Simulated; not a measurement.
**As²⁺ in [Ar] 3d10 4s2 4p1: an all-electron calculation**

Wanted: eigenvalues, radial structure and energy terms of the arsenic ion As2+.

Program: a radial shooting solver on a logarithmic mesh, Libxc functionals. Level of theory: Dirac Kohn-Sham, exchange-only PBE, spin-unpolarised, spherical densities, point nucleus; open shells fill j = l - 1/2 first. These are calculated values, not measurements, unless marked.

### Step 1. What is computed

```
element       : arsenic (Z = 33)
charge        : +2
electrons     : 31
configuration : [Ar] 3d10 4s2 4p1
```

### Step 2. The run

The run's settings:

```text
Z 33
configuration [Ar] 3d10 4s2 4p1
relativity Dirac
functional pbe,
spin unpolarised
j_filling energy
nucleus point
c 137.035999084
```

The run is started by

```
> python run_ks.py task.json out
```

All runs below come from this command, one after another.

What does the calculation give?

The runs gave:

```
                        quantity                   value
                    total energy     -2258.43908 hartree
exchange-correlation share of it                  3.61 %
                            −T/E                  1.0232
          highest occupied level       4p1/2, -22.016 eV
    most extended occupied level  4p1/2, <r> = 2.15 bohr
 radius at density 0.001 e/bohr³               3.59 bohr
    maxima of the radial density                       3
         ionisation energy, NIST         28.35 (exp.) eV
```

**Reading.** 4 principal shells are occupied and 3 maxima appear in the radial density; where shells overlap, one shows as a shoulder or not at all. Relativity lifts −T/E to 1.023. Minus the highest eigenvalue, 22.016 eV, is 78 % of the tabulated ionisation energy (28.35 eV); the potential of a semilocal functional falls off too fast, so its top eigenvalue is too shallow. Spin polarisation and multiplet splitting are left out.

**Sources of the measured values.**

NIST reports: ionisation energy of As²⁺ 28.349 ± 0.012 eV.

Time and hardware: the run behind this took 0.13 s of wall time on one thread (processor not recorded).
